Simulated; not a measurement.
# BaGe2: a trial structure relaxed, part 2 of 2

Where does BaGe2 go from the start given, structure listed in a database for this formula (Pnma, No. 62)?

DFT PBE, scalar-relativistic, plane waves, PAW. The steps go on from the part before.

## (4) The relaxation

The input, input.yaml:

```yaml
crystal:
  lattice:
    - [9.216731194, 0.0, 0.0]
    - [0.0, 6.8469592645, 0.0]
    - [0.0, 0.0, 11.6938985016]
  atoms:
    - { symbol: Ba, position: [0.8482724647, 0.25, 0.9059107129] }
    - { symbol: Ba, position: [0.1517275353, 0.75, 0.0940892871] }
    - { symbol: Ba, position: [0.3482724647, 0.25, 0.5940892871] }
    - { symbol: Ba, position: [0.6517275353, 0.75, 0.4059107129] }
    - { symbol: Ba, position: [0.0137828855, 0.25, 0.3090651404] }
    - { symbol: Ba, position: [0.9862171145, 0.75, 0.6909348596] }
    - { symbol: Ba, position: [0.5137828855, 0.25, 0.1909348596] }
    - { symbol: Ba, position: [0.4862171145, 0.75, 0.8090651404] }
    - { symbol: Ge, position: [0.8073772653, 0.5619399539, 0.1494706207] }
    - { symbol: Ge, position: [0.1926227347, 0.0619399539, 0.8505293793] }
    - { symbol: Ge, position: [0.3073772653, 0.9380600461, 0.3505293793] }
    - { symbol: Ge, position: [0.6926227347, 0.4380600461, 0.6494706207] }
    - { symbol: Ge, position: [0.1926227347, 0.4380600461, 0.8505293793] }
    - { symbol: Ge, position: [0.8073772653, 0.9380600461, 0.1494706207] }
    - { symbol: Ge, position: [0.6926227347, 0.0619399539, 0.6494706207] }
    - { symbol: Ge, position: [0.3073772653, 0.5619399539, 0.3505293793] }
    - { symbol: Ge, position: [0.0753222832, 0.75, 0.4078620561] }
    - { symbol: Ge, position: [0.9246777168, 0.25, 0.5921379439] }
    - { symbol: Ge, position: [0.5753222832, 0.75, 0.0921379439] }
    - { symbol: Ge, position: [0.4246777168, 0.25, 0.9078620561] }
    - { symbol: Ge, position: [0.3044218958, 0.75, 0.5410530955] }
    - { symbol: Ge, position: [0.6955781042, 0.25, 0.4589469045] }
    - { symbol: Ge, position: [0.8044218958, 0.75, 0.9589469045] }
    - { symbol: Ge, position: [0.1955781042, 0.25, 0.0410530955] }
basis:
  ecutwfc: 420
kpoints:
  mp_grid: { grid: [4, 6, 4] }
hamiltonian:
  xc: pbe
scf:
  occupations: { method: gaussian, width: 0.02 }
output:
  forces: true
  stress: true
  eigenvalues: true
relax:
  adjacent_minimum: "off"
  f_tol: 0.01
  max_steps: 80
  cell: { stress_tol: 0.05 }
```

Run with:

```console
dft run input.yaml --threads 4 --pin off --max-ram 10240MiB --backend cpu --events-out ev --progress --plain --runs-dir out
```

Standard output:

```text
Warning: RAYON_NUM_THREADS=4 ignored (pool sized by the plan → 4); use --threads N
Engine: dft, aarch64-unknown-linux-gnu
Pseudopotentials: kind: paw
Pseudopotential: Ba, paw, valence charge 10, recommended cutoff 420 eV (normal), Ba.paw
Pseudopotential: Ge, paw, valence charge 14, recommended cutoff 420 eV (normal), Ge.paw
Functional definition: PBE
  parameter kappa = 0.804
  parameter beta = 0.06672455060314922
  exchange = pbe_x(kappa = kappa, mu = beta*pi^2/3)
  correlation = pbe_c(beta = beta)
Crystal: 24 atoms, lattice volume = 737.962 Å³
Basis set: ecut = 420 eV, 14463 PW (Γ), exchange–correlation on 128×96×160 points (8 copies of the dense FFT grid, shifted against one another)
Bands: 183, of which v1, the nominal top of the filled ones, is band 152 counted from 1 (151 counted from 0)
Symmetry: 8 space group operations
Space group: Pnma (ITA 62), of the structure as read, at distance tolerance 9.0e-5 Å
k-points: 36 of 96
Non-local potential: Ba, projectors of the file, l = 0: 3, l = 1: 2, l = 2: 2, l = 3: 2
Non-local potential: Ge, projectors of the file, l = 0: 2, l = 1: 2, l = 2: 3, l = 3: 1
PAW form: soft (Blöchl's): semilocal exchange-correlation on the pseudo side does not see the compensation charge
PAW one-centre angular grid: Ba, 194 points (default); XC on 64 Gauss nodes
PAW one-centre angular grid: Ge, 590 points (default); XC on 64 Gauss nodes
Initial density: superposition of atomic densities (neutral atoms: chi_scale 0, normalization atom), corrected by the library's trained network
Initial wavefunctions: pseudopotential atomic-orbital guess
Functional: x = pbe(κ = 0.804, μ = 0.2195149727645171), c = pbe(β = 0.06672455060314922)
SCF iter   1: F=—  HF=-116329.282446 eV  |F-HF|=—  |Δ(HF+E_count)|=         —  Δρ=2.62e-3  dr2=2.01e-1  ethr=1.77e-3  ⟨swp⟩=7.0  Hψ=26212  notcnv=0  defer=357
preconditioner: auto → Resta (q_TF=auto, 2.353 Å⁻¹)  ε∞=3.5  [insulator: Δε(μ)=0.579 eV  Ē_g=9.868 eV  σ=0.020 eV  W_gap=1.00  n_scr=178 (ndim 8)  ℏωp=15.5 eV  f_vac=0.000  D(μ)=0.00/eV (n_scr^D=0)  ε∞_Penn≈3.5]
SCF iter   2: F=—  HF=-116329.240128 eV  |F-HF|=—  |Δ(HF+E_count)|=   4.23e-2  Δρ=1.38e-3  dr2=2.55e-2  ethr=6.61e-5  ⟨swp⟩=4.0  Hψ=13269  notcnv=0  defer=893
SCF iter   3: F=—  HF=-116329.237786 eV  |F-HF|=—  |Δ(HF+E_count)|=   2.34e-3  Δρ=6.72e-4  dr2=4.14e-3  ethr=8.39e-6  ⟨swp⟩=2.0  Hψ=11102  notcnv=0  defer=893
SCF iter   4: F=—  HF=-116329.237528 eV  |F-HF|=—  |Δ(HF+E_count)|=   2.58e-4  Δρ=2.77e-4  dr2=6.78e-4  ethr=1.36e-6  ⟨swp⟩=2.0  Hψ=10879  notcnv=0  defer=893
SCF iter   5: F=—  HF=-116329.237822 eV  |F-HF|=—  |Δ(HF+E_count)|=   2.94e-4  Δρ=5.36e-5  dr2=2.38e-5  ethr=2.23e-7  ⟨swp⟩=2.0  Hψ=7800  notcnv=0  defer=893
SCF iter   6: F=—  HF=-116329.238130 eV  |F-HF|=—  |Δ(HF+E_count)|=   3.08e-4  Δρ=1.32e-5  dr2=2.69e-6  ethr=7.84e-9  ⟨swp⟩=2.0  Hψ=10879  notcnv=0  defer=893
SCF iter   7: F=—  HF=-116329.238130 eV  |F-HF|=—  |Δ(HF+E_count)|=   4.55e-7  Δρ=5.81e-6  dr2=2.88e-7  ethr=8.85e-10  ⟨swp⟩=2.0  Hψ=10879  notcnv=0  defer=893
SCF iter   8: F=-116329.238130 eV  HF=-116329.238130 eV  |F-HF|=1.61e-8  |Δ(HF+E_count)|=   1.03e-8  Δρ=1.91e-6  dr2=3.29e-8  ethr=3.29e-11  ⟨swp⟩=11.8  Hψ=36107  notcnv=0
SCF 1 converged in 8 iterations: F = -116329.238130 eV  dr2 = 3.29e-8
relax step   1: F+E_penalty+E_count = -116329.23813026 eV  Δ(F+E_penalty+E_count) = +0.000e0 eV  max|allowed force component| = 1.928e-2 eV/Å  Δτ_max = 0.0000 Å  P = +0.063 GPa  Ω = 737.962 Å³  (8 SCF iters, dr2 threshold 1.00e-7 eV, accepted)
[... 14 lines left out ...]
relax step   2: F+E_penalty+E_count = -116329.23987232 eV  Δ(F+E_penalty+E_count) = -1.742e-3 eV  max|allowed force component| = 1.403e-2 eV/Å  Δτ_max = 0.0197 Å  P = -0.015 GPa  Ω = 739.576 Å³  energy of the carried Pulay correction = -1.333e-4 eV  (7 SCF iters, dr2 threshold 2.32e-8 eV, accepted)
[... 11 lines left out ...]
relax step   3: F+E_penalty+E_count = -116329.24035073 eV  Δ(F+E_penalty+E_count) = -4.784e-4 eV  max|allowed force component| = 3.546e-3 eV/Å  Δτ_max = 0.0055 Å  P = -0.003 GPa  Ω = 739.281 Å³  energy of the carried Pulay correction = -1.089e-4 eV  (6 SCF iters, dr2 threshold 1.23e-8 eV, accepted)
[... 9 lines left out ...]
relax step   4: F+E_penalty+E_count = -116329.24046182 eV  Δ(F+E_penalty+E_count) = -1.111e-4 eV  max|allowed force component| = 3.543e-3 eV/Å  Δτ_max = 0.0000 Å  P = -0.003 GPa  Ω = 739.281 Å³  stress off target by 1.47e-2 GPa  SCF on the basis re-selected at this cell (its energy is not comparable with the rows above)  (5 SCF iters)
basis re-selected at this cell: Δ(F+E_penalty+E_count) = -1.111e-4 eV, ΔP = -0.000 GPa vs the last step (what re-selecting the basis moved, of the pressure what is left beyond the Pulay correction that the steps carried, after the strain that the cell walked since its last selection, with what the two solves' SCF thresholds leave and, on support functions, any second-order correction that the steps lacked; it is no measure of the basis error at this ecutwfc). This SCF's stress stands 1.47e-2 GPa from its target on what of the cell is left free (relax.cell.stress_tol is 5.00e-2 GPa) and its largest allowed force component is 3.54e-3 eV/Å (relax.f_tol is 1.00e-2 eV/Å): within both
SCF converged after 5 iterations
Free energy (F): -116329.240462 eV
Harris-Foulkes:  -116329.240462 eV  (|F-HF|=5.82e-11)
Internal energy: -116329.240462 eV  (E = F + TS)
E sigma→0 (E₀):  -116329.240462 eV
Fermi energy:    8.112180 eV
--- Per-component energies (eV) ---
  E_band       = -2814.982597
  E_kinetic    = 3119.088028
  E_local      = -47162.786035  (includes V_loc(G=0)·N_el)
  E_nonlocal   = 7123.307266
  E_hartree    = 20733.540127
  E_xc         = -2554.687185
  E_vxc        = -2118.834388  (∫ρ·V_xc dr)
  E_paw        = -74096.188419  (= ΣΔE_a)
  E_vpaw       = -5242.841110  (= ΣTr[D̂ρ^β])
  E_aug_tail   = 0.004651  (compensation charges beyond the density's cutoff)
  E_ewald      = -23491.518896
  E_smearing   = -0.000000  (= −TS)
  E_closure    = 0.000000  (closes the sum)
  Σ components = -116329.240462   (vs F -116329.240462, Δ=0.00e0)
--- Forces (eV/Å), atoms counted from 1 ---
  atom   1  Ba     0.00354333     0.00000000    -0.00104886
  atom   2  Ba    -0.00354333    -0.00000000     0.00104886
  atom   3  Ba     0.00354333    -0.00000000     0.00104886
  atom   4  Ba    -0.00354333     0.00000000    -0.00104886
  atom   5  Ba    -0.00091369     0.00000000     0.00120947
  atom   6  Ba     0.00091369    -0.00000000    -0.00120947
  atom   7  Ba    -0.00091369     0.00000000    -0.00120947
  atom   8  Ba     0.00091369    -0.00000000     0.00120947
  atom   9  Ge     0.00026163    -0.00054811     0.00003904
  atom  10  Ge    -0.00026163    -0.00054811    -0.00003904
  atom  11  Ge     0.00026163     0.00054811    -0.00003904
  atom  12  Ge    -0.00026163     0.00054811     0.00003904
  atom  13  Ge    -0.00026163     0.00054811    -0.00003904
  atom  14  Ge     0.00026163     0.00054811     0.00003904
  atom  15  Ge    -0.00026163    -0.00054811     0.00003904
  atom  16  Ge     0.00026163    -0.00054811    -0.00003904
  atom  17  Ge     0.00196457     0.00000000    -0.00190359
  atom  18  Ge    -0.00196457    -0.00000000     0.00190359
  atom  19  Ge     0.00196457     0.00000000     0.00190359
  atom  20  Ge    -0.00196457    -0.00000000    -0.00190359
  atom  21  Ge     0.00095777    -0.00000000     0.00126217
  atom  22  Ge    -0.00095777     0.00000000    -0.00126217
  atom  23  Ge     0.00095777     0.00000000    -0.00126217
  atom  24  Ge    -0.00095777     0.00000000     0.00126217
  max |Σ_I F_I| component: 2.60e-18 eV/Å
--- Stress (GPa, compression-positive) ---
        0.014732       0.000000       0.000000
        0.000000      -0.011209       0.000000
        0.000000       0.000000      -0.012842
  P = ⅓ Tr σ = -0.0031 GPa (-0.031 kbar)
--- Band table (eV; the first three rows and the last of 36) ---
  k-point 0: bands = ["-19.9802", "-19.9694", "-19.9683", "-19.9672", "-19.9582", "-19.9574", "-19.9526", "-19.9517", "-16.1409", "-16.1408", "-16.1408", "-16.1405", "-16.0862", "-16.0862", "-16.0860", "-16.0860", "-16.0860", "-16.0859", "-16.0858", "-16.0857", "-16.0830", "-16.0830", "-16.0829", "-16.0828", "-16.0589", "-16.0584", "-16.0581", "-16.0580", "-16.0516", "-16.0509", "-16.0505", "-16.0503", "-16.0094", "-16.0092", "-16.0087", "-16.0086", "-15.9992", "-15.9986", "-15.9984", "-15.9984", "-15.9844", "-15.9843", "-15.9842", "-15.9837", "-15.9577", "-15.9576", "-15.9570", "-15.9569", "-15.9568", "-15.9566", "-15.9565", "-15.9564", "-15.9518", "-15.9517", "-15.9516", "-15.9516", "-15.9491", "-15.9489", "-15.9489", "-15.9489", "-15.9441", "-15.9440", "-15.9440", "-15.9440", "-15.9051", "-15.9048", "-15.9047", "-15.9047", "-15.8953", "-15.8951", "-15.8950", "-15.8949", "-15.8869", "-15.8868", "-15.8868", "-15.8867", "-15.8867", "-15.8864", "-15.8863", "-15.8859", "-15.8627", "-15.8626", "-15.8616", "-15.8616", "-15.8575", "-15.8570", "-15.8568", "-15.8566", "-5.4676", "-5.4602", "-5.3972", "-5.3855", "-5.3568", "-5.3260", "-5.3155", "-5.3059", "-5.2889", "-5.2753", "-5.2605", "-5.2500", "-5.2422", "-5.1921", "-5.1823", "-5.1771", "-5.1693", "-5.1639", "-5.1624", "-5.1442", "-5.1389", "-5.1374", "-5.1216", "-5.1212", "-3.1629", "-2.8860", "-2.8265", "-2.8164", "0.8791", "0.9200", "1.1794", "1.1849", "1.2387", "1.2495", "1.2769", "1.3184", "1.3563", "1.4375", "1.4460", "1.5706", "4.4365", "5.3085", "5.4367", "5.5140", "5.6412", "5.7912", "6.0342", "6.0574", "6.1889", "6.2129", "6.2273", "6.2704", "6.4519", "6.4534", "6.4954", "6.5664", "6.7981", "6.8141", "6.8627", "6.9384", "7.2140", "7.3964", "7.4421", "7.5632", "8.7070", "8.7594", "9.0943", "9.1969", "9.2051", "9.5211", "9.6090", "9.7394", "9.7755", "10.0204", "10.2294", "10.2419", "10.2802", "10.3910", "10.6245", "10.7592", "10.7800", "10.8373", "10.8667", "10.9954", "11.1268", "11.1815", "11.1953", "11.2323", "11.2837", "11.3676", "11.5432", "11.6384", "11.7262", "11.7499", "11.8093"]
[... 3 lines left out ...]
--- Relaxed structure (3 steps of the walk, 3 accepted, 1 SCFs on fresh bases) ---
  F+E_penalty+E_count = -116329.24046182 eV   max|allowed force component| = 3.543e-3 eV/Å   (the final SCF, on the basis selected at the relaxed cell)
  cell:  # Å, volume = 739.2808 Å³
    - [9.227412697984215, 1.2276825867748583e-34, -5.401803381809376e-34]
    - [9.120253682624045e-35, 6.856175305457153, -3.648101473049618e-34]
    - [-6.85363814381397e-34, -6.2305801307399735e-34, 11.685506494509132]
  atoms:
    - { symbol: Ba, position: [0.8473630866357208, 0.24999999999999997, 0.9065061093050678] }
    - { symbol: Ba, position: [0.1526369133642789, 0.7499999999999999, 0.09349389069493232] }
    - { symbol: Ba, position: [0.3473630866357211, 0.24999999999999997, 0.5934938906949323] }
    - { symbol: Ba, position: [0.652636913364279, 0.7499999999999999, 0.4065061093050677] }
    - { symbol: Ba, position: [0.014553137213874204, 0.24999999999999997, 0.3098002296931438] }
    - { symbol: Ba, position: [0.9854468627861258, 0.7499999999999999, 0.6901997703068564] }
    - { symbol: Ba, position: [0.514553137213874, 0.24999999999999997, 0.19019977030685623] }
    - { symbol: Ba, position: [0.4854468627861258, 0.7499999999999999, 0.8098002296931437] }
    - { symbol: Ge, position: [0.8084728895871232, 0.5622228060351515, 0.15006442525888503] }
    - { symbol: Ge, position: [0.19152711041287662, 0.062222806035151644, 0.8499355747411151] }
    - { symbol: Ge, position: [0.30847288958712327, 0.9377771939648482, 0.349935574741115] }
    - { symbol: Ge, position: [0.6915271104128766, 0.4377771939648483, 0.650064425258885] }
    - { symbol: Ge, position: [0.19152711041287662, 0.4377771939648483, 0.8499355747411151] }
    - { symbol: Ge, position: [0.8084728895871232, 0.9377771939648482, 0.15006442525888503] }
    - { symbol: Ge, position: [0.6915271104128766, 0.062222806035151644, 0.650064425258885] }
    - { symbol: Ge, position: [0.30847288958712327, 0.5622228060351515, 0.349935574741115] }
    - { symbol: Ge, position: [0.07669777220791427, 0.7499999999999999, 0.40699335862004604] }
    - { symbol: Ge, position: [0.9233022277920857, 0.24999999999999997, 0.5930066413799538] }
    - { symbol: Ge, position: [0.5766977722079143, 0.7499999999999999, 0.09300664137995394] }
    - { symbol: Ge, position: [0.4233022277920857, 0.24999999999999997, 0.9069933586200462] }
    - { symbol: Ge, position: [0.3055154185225715, 0.7499999999999999, 0.5407056958774795] }
    - { symbol: Ge, position: [0.6944845814774283, 0.24999999999999997, 0.45929430412252054] }
    - { symbol: Ge, position: [0.8055154185225716, 0.7499999999999999, 0.9592943041225206] }
    - { symbol: Ge, position: [0.19448458147742842, 0.24999999999999997, 0.04070569587747941] }
```

Run time: 8.2 min. Hardware: 4 threads of Arm Neoverse V2, shared host; peak memory 5 GiB.

Step by step:

```
step  energy from step 1 (eV/cell)  largest force component (eV/Å)  pressure (GPa)  volume (Å³)
   1                        0.0000                          0.0193            0.06       737.96
   2                       -0.0017                          0.0140           -0.02       739.58
   3                       -0.0022                          0.0035            0.00       739.28
   4                       -0.0023                          0.0035            0.00       739.28
```

Step 1 is the start. Step 4 repeats the geometry before it on a plane-wave basis chosen anew for that cell, so its energy need not be comparable with the rows above.

|  | before | after | change |
| --- | --- | --- | --- |
| a (Å) | 9.217 | 9.227 | +0.1 % |
| b (Å) | 6.847 | 6.856 | +0.1 % |
| c (Å) | 11.694 | 11.686 | -0.1 % |
| volume (Å³/atom) | 30.75 | 30.80 | +0.2 % |
| shortest distance (Å) | 2.573 | 2.574 | 0.0 % |
| space group (0.01 Å) | Pnma | Pnma | same |

The run keeps the 8 symmetry operations of the start, so it could not have lowered the symmetry.

## (5) Changed: dr2_threshold 1.0e-11

The input, input.yaml:

```yaml
crystal:
  lattice:
    - [9.227412698, 0.0, 0.0]
    - [0.0, 6.8561753055, 0.0]
    - [0.0, 0.0, 11.6855064945]
  atoms:
    - { symbol: Ba, position: [0.8473630866, 0.25, 0.9065061093] }
    - { symbol: Ba, position: [0.1526369134, 0.75, 0.0934938907] }
    - { symbol: Ba, position: [0.3473630866, 0.25, 0.5934938907] }
    - { symbol: Ba, position: [0.6526369134, 0.75, 0.4065061093] }
    - { symbol: Ba, position: [0.0145531372, 0.25, 0.3098002297] }
    - { symbol: Ba, position: [0.9854468628, 0.75, 0.6901997703] }
    - { symbol: Ba, position: [0.5145531372, 0.25, 0.1901997703] }
    - { symbol: Ba, position: [0.4854468628, 0.75, 0.8098002297] }
    - { symbol: Ge, position: [0.8084728896, 0.562222806, 0.1500644253] }
    - { symbol: Ge, position: [0.1915271104, 0.062222806, 0.8499355747] }
    - { symbol: Ge, position: [0.3084728896, 0.937777194, 0.3499355747] }
    - { symbol: Ge, position: [0.6915271104, 0.437777194, 0.6500644253] }
    - { symbol: Ge, position: [0.1915271104, 0.437777194, 0.8499355747] }
    - { symbol: Ge, position: [0.8084728896, 0.937777194, 0.1500644253] }
    - { symbol: Ge, position: [0.6915271104, 0.062222806, 0.6500644253] }
    - { symbol: Ge, position: [0.3084728896, 0.562222806, 0.3499355747] }
    - { symbol: Ge, position: [0.0766977722, 0.75, 0.4069933586] }
    - { symbol: Ge, position: [0.9233022278, 0.25, 0.5930066414] }
    - { symbol: Ge, position: [0.5766977722, 0.75, 0.0930066414] }
    - { symbol: Ge, position: [0.4233022278, 0.25, 0.9069933586] }
    - { symbol: Ge, position: [0.3055154185, 0.75, 0.5407056959] }
    - { symbol: Ge, position: [0.6944845815, 0.25, 0.4592943041] }
    - { symbol: Ge, position: [0.8055154185, 0.75, 0.9592943041] }
    - { symbol: Ge, position: [0.1944845815, 0.25, 0.0407056959] }
basis:
  ecutwfc: 420
kpoints:
  mp_grid: { grid: [4, 6, 4] }
hamiltonian:
  xc: pbe
scf:
  occupations: { method: gaussian, width: 0.02 }
  convergence: { dr2_threshold: 1.0e-11 }
output:
  forces: true
  eigenvalues: true
  stress: true
```

Run with:

```console
dft run input.yaml --threads 4 --pin off --max-ram 10240MiB --backend cpu --events-out ev --progress --plain --runs-dir out
```

Standard output, cut to the lines that bear on the results:

```text
Warning: RAYON_NUM_THREADS=4 ignored (pool sized by the plan → 4); use --threads N
[...]
Pseudopotentials: kind: paw
Pseudopotential: Ba, paw, valence charge 10, recommended cutoff 420 eV (normal), Ba.paw
Pseudopotential: Ge, paw, valence charge 14, recommended cutoff 420 eV (normal), Ge.paw
Functional definition: PBE
[...]
Crystal: 24 atoms, lattice volume = 739.281 Å³
Basis set: ecut = 420 eV, 14503 PW (Γ), exchange–correlation on 128×96×160 points (8 copies of the dense FFT grid, shifted against one another)
Bands: 183, of which v1, the nominal top of the filled ones, is band 152 counted from 1 (151 counted from 0)
Symmetry: 8 space group operations
Space group: Pnma (ITA 62), of the structure as read, at distance tolerance 9.0e-5 Å
k-points: 36 of 96
[...]
SCF converged after 12 iterations
Free energy (F): -116329.240462 eV
[...]
E sigma→0 (E₀):  -116329.240462 eV
Fermi energy:    8.112180 eV
[...]
--- Forces (eV/Å), atoms counted from 1 ---
  atom   1  Ba     0.00354564     0.00000000    -0.00104850
  atom   2  Ba    -0.00354564     0.00000000     0.00104850
  atom   3  Ba     0.00354564     0.00000000     0.00104850
  atom   4  Ba    -0.00354564     0.00000000    -0.00104850
  atom   5  Ba    -0.00091344    -0.00000000     0.00120566
  atom   6  Ba     0.00091344     0.00000000    -0.00120566
  atom   7  Ba    -0.00091344    -0.00000000    -0.00120566
  atom   8  Ba     0.00091344     0.00000000     0.00120566
[...]
--- Stress (GPa, compression-positive) ---
        0.014735       0.000000       0.000000
        0.000000      -0.011208       0.000000
        0.000000       0.000000      -0.012842
  P = ⅓ Tr σ = -0.0031 GPa (-0.031 kbar)
--- Band table (eV; the first three rows and the last of 36) ---
[...]
```

Wall time 2.2 min (4 threads of Arm Neoverse V2, shared host); peak memory 5 GiB.

| run | ending | energy change | pressure (GPa) | gap (eV) | force (eV/Å) | cycles | time |
| --- | --- | --- | --- | --- | --- | --- | --- |
| step 4 | converged | 0 | 0.0 | 0.53 | 0.00 | - | 8.2 min |
| variant | converged | 0.0 meV/atom | 0.0 | 0.53 | 0.00 | 12 | 2.2 min |

The changed convergence setting doesn't alter the result here (within 0.5 meV/atom).

## (6) Results

This closing draws on all 2 parts. Changes of volume or cell count from the first structure of part 1.

Formation energies count from the elements, computed with the same settings in runs not shown here.

```
                          quantity                                                                       value
                              cell  a = 9.227 Å, b = 6.856 Å, c = 11.686 Å, α = 90.00°, β = 90.00°, γ = 90.00°
                       space group                                                               Pnma (No. 62)
                            volume                                                               30.80 Å³/atom
                   gap on the mesh                                                                     0.53 eV
formation energy from the elements                                                              -0.551 eV/atom
```

**Reading.** The space group stayed Pnma, and from the first guess the volume went from 30.89 to 30.80 Å³/atom. With -0.55 eV/atom it lies under the elements, which doesn't yet make it stable against other compounds of them.

These are semilocal Kohn-Sham gaps, which aren't the measured quantity. Such gaps usually fall short of the measured ones.
